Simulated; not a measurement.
# InSe: two normal modes frozen in, part 4 of 4

How does the energy of InSe (C2/m, No. 12; 4 atoms in the cell) change over two coordinates at once? A grid of runs gives the map.

DFT LDA, scalar-relativistic, plane waves, PAW. The steps go on from the part before.

### Step 17. Point (0.109 Å, −0.125 Å)

Contents of input.yaml:

```yaml
crystal:
  lattice:
    - [5.8416070398, -2.0414726787, 0.021037214]
    - [5.8416070398, 2.0414726787, 0.021037214]
    - [-1.5768844412, 0.0, 4.1316098951]
  atoms:
    - { symbol: In, position: [0.9003171589, 0.8767962598, 0.045064317] }
    - { symbol: In, position: [0.0996828411, 0.1232037402, 0.954935683] }
    - { symbol: Se, position: [0.6882520899, 0.6270217824, 0.6282492538] }
    - { symbol: Se, position: [0.3117479101, 0.3729782176, 0.3717507462] }
basis:
  ecutwfc: 420
kpoints:
  mp_grid: { grid: [10, 10, 8] }
hamiltonian:
  xc: lda
  pseudopotentials: { kind: paw, paw: { folder: soft_1 } }
scf:
  occupations: { method: gaussian, width: 0.05 }
output:
  forces: true
  stress: true
  eigenvalues: true
```

Run with:

```console
$ dft run input.yaml --threads 2 --pin off --max-ram 4096MiB --backend cpu --events-out ev --progress --plain --runs-dir out
```

The log of the run (excerpt; [...] marks lines left out):

```text
Warning: <dir> the record states the generating functional pbe (its physics header spells it `PBE`), which answers neither for hamiltonian.xc's functional nor for the lda family's — results may be inconsistent (PPs are generated against a specific XC)
[...]
Warning: RAYON_NUM_THREADS=2 ignored (pool sized by the plan → 2); use --threads N
[...]
Pseudopotentials: kind: paw
Pseudopotential: In, paw, valence charge 13, recommended cutoff 420 eV (normal), <dir>
Pseudopotential: Se, paw, valence charge 16, recommended cutoff 420 eV (normal), <dir>
Functional definition: SPW92
[...]
SCF converged after 8 iterations
Free energy (F): -21682.660806 eV
[...]
E sigma→0 (E₀):  -21682.660806 eV
Fermi energy:    9.237491 eV
[...]
--- Forces (eV/Å), atoms counted from 1 ---
  atom   1  In     0.19892226     0.68446897    -0.31295902
  atom   2  In    -0.19892226    -0.68446897     0.31295902
  atom   3  Se     0.05449956     1.12721911    -0.18188942
  atom   4  Se    -0.05449956    -1.12721911     0.18188942
[...]
--- Stress (GPa, compression-positive) ---
       -0.068801       1.795619      -0.968662
        1.795619       1.279314      -3.784416
       -0.968661      -3.784416       1.578061
  P = ⅓ Tr σ = 0.9295 GPa (9.295 kbar)
--- Band table (eV; the first three rows and the last of 404) ---
[...]
```

Run time: 87 s. Hardware: 2 threads of Arm Neoverse N1, shared host; peak memory 1.1 GiB.

On the map this point reads 188 meV.

### Step 18. Point (−0.109 Å, 0.000 Å)

Contents of input.yaml:

```yaml
crystal:
  lattice:
    - [5.8416070398, -2.0414726787, 0.021037214]
    - [5.8416070398, 2.0414726787, 0.021037214]
    - [-1.5768844412, 0.0, 4.1316098951]
  atoms:
    - { symbol: In, position: [0.8811429225, 0.8811429225, -0.0076171464] }
    - { symbol: In, position: [0.1188570775, 0.1188570775, 1.0076171464] }
    - { symbol: Se, position: [0.6474796031, 0.6474796031, 0.6373214648] }
    - { symbol: Se, position: [0.3525203969, 0.3525203969, 0.3626785352] }
basis:
  ecutwfc: 420
kpoints:
  mp_grid: { grid: [10, 10, 8] }
hamiltonian:
  xc: lda
  pseudopotentials: { kind: paw, paw: { folder: soft_1 } }
scf:
  occupations: { method: gaussian, width: 0.05 }
output:
  forces: true
  stress: true
  eigenvalues: true
```

Run with:

```console
$ dft run input.yaml --threads 2 --pin off --max-ram 4096MiB --backend cpu --events-out ev --progress --plain --runs-dir out
```

The log of the run (excerpt; [...] marks lines left out):

```text
[...]
SCF converged after 8 iterations
Free energy (F): -21682.834575 eV
[...]
E sigma→0 (E₀):  -21682.834575 eV
Entropy (-TS):   -0.000000 eV (-0.000 meV/atom)
Fermi energy:    9.090470 eV
[...]
--- Forces (eV/Å), atoms counted from 1 ---
  atom   1  In     0.03481875    -0.00000000     0.09004577
  atom   2  In    -0.03481875     0.00000000    -0.09004577
  atom   3  Se     0.05725080     0.00000000    -0.01332372
  atom   4  Se    -0.05725080    -0.00000000     0.01332372
[...]
--- Stress (GPa, compression-positive) ---
        0.498381      -0.000000       0.269277
       -0.000000      -0.237894       0.000000
        0.269278       0.000000      -0.642351
  P = ⅓ Tr σ = -0.1273 GPa (-1.273 kbar)
--- Band table (eV; the first three rows and the last of 227) ---
[...]
```

Wall time 46 s (2 threads of Arm Neoverse N1, shared host); peak memory 0.74 GiB.

That is 14 meV from the zero.

### Step 19. Changing settings: xc revpbe, occupations.method fermi_dirac, occupations.width 0.005, accuracy medium, ecutwfc left out

input.yaml: that of step 18 with these lines changed.

```diff
@@ -10,4 +10,2 @@
     - { symbol: Se, position: [0.3525203969, 0.3525203969, 0.3626785352] }
-basis:
-  ecutwfc: 420
 kpoints:
@@ -15,9 +13,10 @@
 hamiltonian:
-  xc: lda
+  xc: revpbe
   pseudopotentials: { kind: paw, paw: { folder: soft_1 } }
 scf:
-  occupations: { method: gaussian, width: 0.05 }
+  occupations: { method: fermi_dirac, width: 0.005 }
 output:
   forces: true
+  eigenvalues: true
   stress: true
-  eigenvalues: true
+accuracy: medium
```

Run with:

```console
$ dft run input.yaml --threads 2 --pin off --max-ram 4096MiB --backend cpu --events-out ev --progress --plain --runs-dir out
```

The log of the run (excerpt; [...] marks lines left out):

```text
Warning: RAYON_NUM_THREADS=2 ignored (pool sized by the plan → 2); use --threads N
[...]
[... 3 set-up lines as earlier in the session ...]
Functional definition: revPBE
[...]
Crystal: 4 atoms, lattice volume = 98.678 Å³
[...]
--- Forces (eV/Å), atoms counted from 1 ---
  atom   1  In     0.14101728    -0.00000000     0.03595870
  atom   2  In    -0.14101728     0.00000000    -0.03595870
  atom   3  Se     0.03910741     0.00000000    -0.30461377
  atom   4  Se    -0.03910741    -0.00000000     0.30461377
[...]
--- Stress (GPa, compression-positive) ---
        8.227875      -0.000000       0.544746
       -0.000000       6.222065      -0.000000
        0.544746      -0.000000       5.649317
  P = ⅓ Tr σ = 6.6998 GPa (66.998 kbar)
--- Band table (eV; the first three rows and the last of 227) ---
[...]
```

Wall time 53 s (2 threads of Arm Neoverse N1, shared host); peak memory 0.77 GiB.

| run | ending | energy change | pressure (GPa) | gap (eV) | force (eV/Å) | cycles | time |
| --- | --- | --- | --- | --- | --- | --- | --- |
| step 18 | converged | - | -0.1 | 0.29 | 0.10 | 8 | 46 s |
| variant | converged | not comparable | 6.7 | 0.47 | 0.31 | 9 | 53 s |

After a change of functional the difference of the totals has no physical meaning; the pressure goes from -0.1 to 6.7 GPa, the gap on the mesh goes from 0.29 to 0.47 eV and the largest force goes from 0.10 to 0.31 eV/Å. The smearing and accuracy level changed too.

### Step 20. Grid point (0.109 Å, 0.000 Å)

Contents of input.yaml:

```yaml
crystal:
  lattice:
    - [5.8416070398, -2.0414726787, 0.021037214]
    - [5.8416070398, 2.0414726787, 0.021037214]
    - [-1.5768844412, 0.0, 4.1316098951]
  atoms:
    - { symbol: In, position: [0.8885567093, 0.8885567093, 0.045064317] }
    - { symbol: In, position: [0.1114432907, 0.1114432907, 0.954935683] }
    - { symbol: Se, position: [0.6576369361, 0.6576369361, 0.6282492538] }
    - { symbol: Se, position: [0.3423630639, 0.3423630639, 0.3717507462] }
basis:
  ecutwfc: 420
kpoints:
  mp_grid: { grid: [10, 10, 8] }
hamiltonian:
  xc: lda
  pseudopotentials: { kind: paw, paw: { folder: soft_1 } }
scf:
  occupations: { method: gaussian, width: 0.05 }
output:
  forces: true
  stress: true
  eigenvalues: true
```

Run with:

```console
$ dft run input.yaml --threads 2 --pin off --max-ram 4096MiB --backend cpu --events-out ev --progress --plain --runs-dir out
```

The log of the run (excerpt; [...] marks lines left out):

```text
Warning: <dir> the record states the generating functional pbe (its physics header spells it `PBE`), which answers neither for hamiltonian.xc's functional nor for the lda family's — results may be inconsistent (PPs are generated against a specific XC)
[...]
Warning: RAYON_NUM_THREADS=2 ignored (pool sized by the plan → 2); use --threads N
[...]
[... 4 set-up lines as earlier in the session ...]
[...]
SCF converged after 8 iterations
Free energy (F): -21682.832988 eV
[...]
E sigma→0 (E₀):  -21682.832988 eV
Fermi energy:    9.160024 eV
[...]
--- Forces (eV/Å), atoms counted from 1 ---
  atom   1  In     0.02829784     0.00000000    -0.12855130
  atom   2  In    -0.02829784    -0.00000000     0.12855130
  atom   3  Se    -0.03984629     0.00000000     0.01400093
  atom   4  Se     0.03984629     0.00000000    -0.01400093
[...]
--- Stress (GPa, compression-positive) ---
       -0.789786      -0.000000      -0.216689
       -0.000000       0.246670       0.000000
       -0.216688       0.000000       0.474583
  P = ⅓ Tr σ = -0.0228 GPa (-0.228 kbar)
--- Band table (eV; the first three rows and the last of 227) ---
[...]
```

It took 49 s on 2 threads of Arm Neoverse N1, shared host; peak memory 0.74 GiB.

On the map this point reads 16 meV.

### Step 21. All points together

15 points were computed, 10 more follow by symmetry. Energies in meV, from the relaxed high-symmetry cell:

| amplitude of mode 10 (165 cm⁻¹), largest displacement (Å) ↓, amplitude of mode 4 (48 cm⁻¹), largest displacement (Å) → | −0.218 | −0.109 | 0.000 | 0.109 | 0.218 |
| --- | --- | --- | --- | --- | --- |
| 0.125 | 167 | 146 | 152 | 188 | 262 |
| 0.062 | 83 | 47 | 38 | 59 | 118 |
| 0.000 | 55 | 14 | 0 | 16 | 71 |
| −0.062 | 83 | 47 | 38 | 59 | 118 |
| −0.125 | 167 | 146 | 152 | 188 | 262 |

The largest force on an atom (eV/Å) at each point:

```tsv
amplitude of mode 10 (165 cm⁻¹), largest displacement (Å) ↓, amplitude of mode 4 (48 cm⁻¹), largest displacement (Å) →	−0.218	−0.109	0.000	0.109	0.218
0.125	0.81	0.91	1.03	1.14	1.25
0.062	0.42	0.45	0.50	0.56	0.61
0.000	0.20	0.10	0.00	0.13	0.33
−0.062	0.42	0.45	0.50	0.56	0.61
−0.125	0.81	0.91	1.03	1.14	1.25
```

The pressure (GPa) at each point:

```tsv
amplitude of mode 10 (165 cm⁻¹), largest displacement (Å) ↓, amplitude of mode 4 (48 cm⁻¹), largest displacement (Å) →	−0.218	−0.109	0.000	0.109	0.218
0.125	0.34	0.66	0.86	0.93	0.90
0.062	−0.19	0.07	0.21	0.21	0.13
0.000	−0.37	−0.13	−0.01	−0.02	−0.13
−0.062	−0.19	0.07	0.21	0.21	0.13
−0.125	0.34	0.66	0.86	0.93	0.90
```

### Step 22. What came out

The summary covers parts 1 to 4. Changes of volume or cell count from the first structure of part 1.

```
                                                                                                                                 quantity                                                                                             value
                                                                                                              relaxed cell (conventional)                       a = 11.683 Å, b = 4.083 Å, c = 4.422 Å, α = 90.00°, β = 110.68°, γ = 90.00°
                                                                                                                     space group (0.01 Å)                                                                                     C2/m (No. 12)
                                                                                                                                   volume                                                                                     24.67 Å³/atom
                                                                                                                             lowest point                                                                         (0.000 Å, 0.000 Å), 0 meV
                                                                                                                   highest computed point                                                     (0.218 Å, −0.125 Å), 262 meV above the lowest
                                                                                                                                    modes                                                                             12 from 0 to 218 cm⁻¹
                                                                                                          largest force on an atom (eV/Å)               0.00 at (0.000 Å, 0.000 Å) to 1.25 at (0.218 Å, −0.125 Å); 0.00 at the lowest point
                                                                                                                           pressure (GPa)            −0.37 at (−0.218 Å, 0.000 Å) to 0.93 at (0.109 Å, −0.125 Å); −0.01 at the lowest point
                                                                                                                      time for all points                                                                  19 min on 2 threads, shared host
                                                                         step 6, run with xc_grid 2, preconditioner none (against step 5)                                                                                      0.0 meV/atom
                                                     step 15, run with hubbard.sites [{species: In, l: p, u_eff: 20.0}] (against step 14)                                                      converged, 11 SCF cycles; not a sound result
step 19, run with xc revpbe, occupations.method fermi_dirac, occupations.width 0.005, accuracy medium, ecutwfc left out (against step 18)  converged; the pressure goes from -0.1 to 6.7 GPa; the gap on the mesh goes from 0.29 to 0.47 eV
```

In words: The relaxed volume is 5.4 % smaller than at the start. The shape changed too: the edges of the input's cell moved by -0.5, -0.5, -4.1 %. The cell is stable against its own zone-centre modes, which says nothing of other wave vectors. The lowest computed point is at (0.000 Å, 0.000 Å), which is the relaxed high-symmetry cell itself. No other kind of well shows on this grid. The highest computed point, (0.218 Å, −0.125 Å), lies 262 meV above the lowest. Round the minimum the two coordinates are nearly uncoupled. A rigid map gives upper bounds: relaxing the other coordinates can only lower a point.

Spin-orbit coupling is left out, though the cell holds In; it can move the gap.
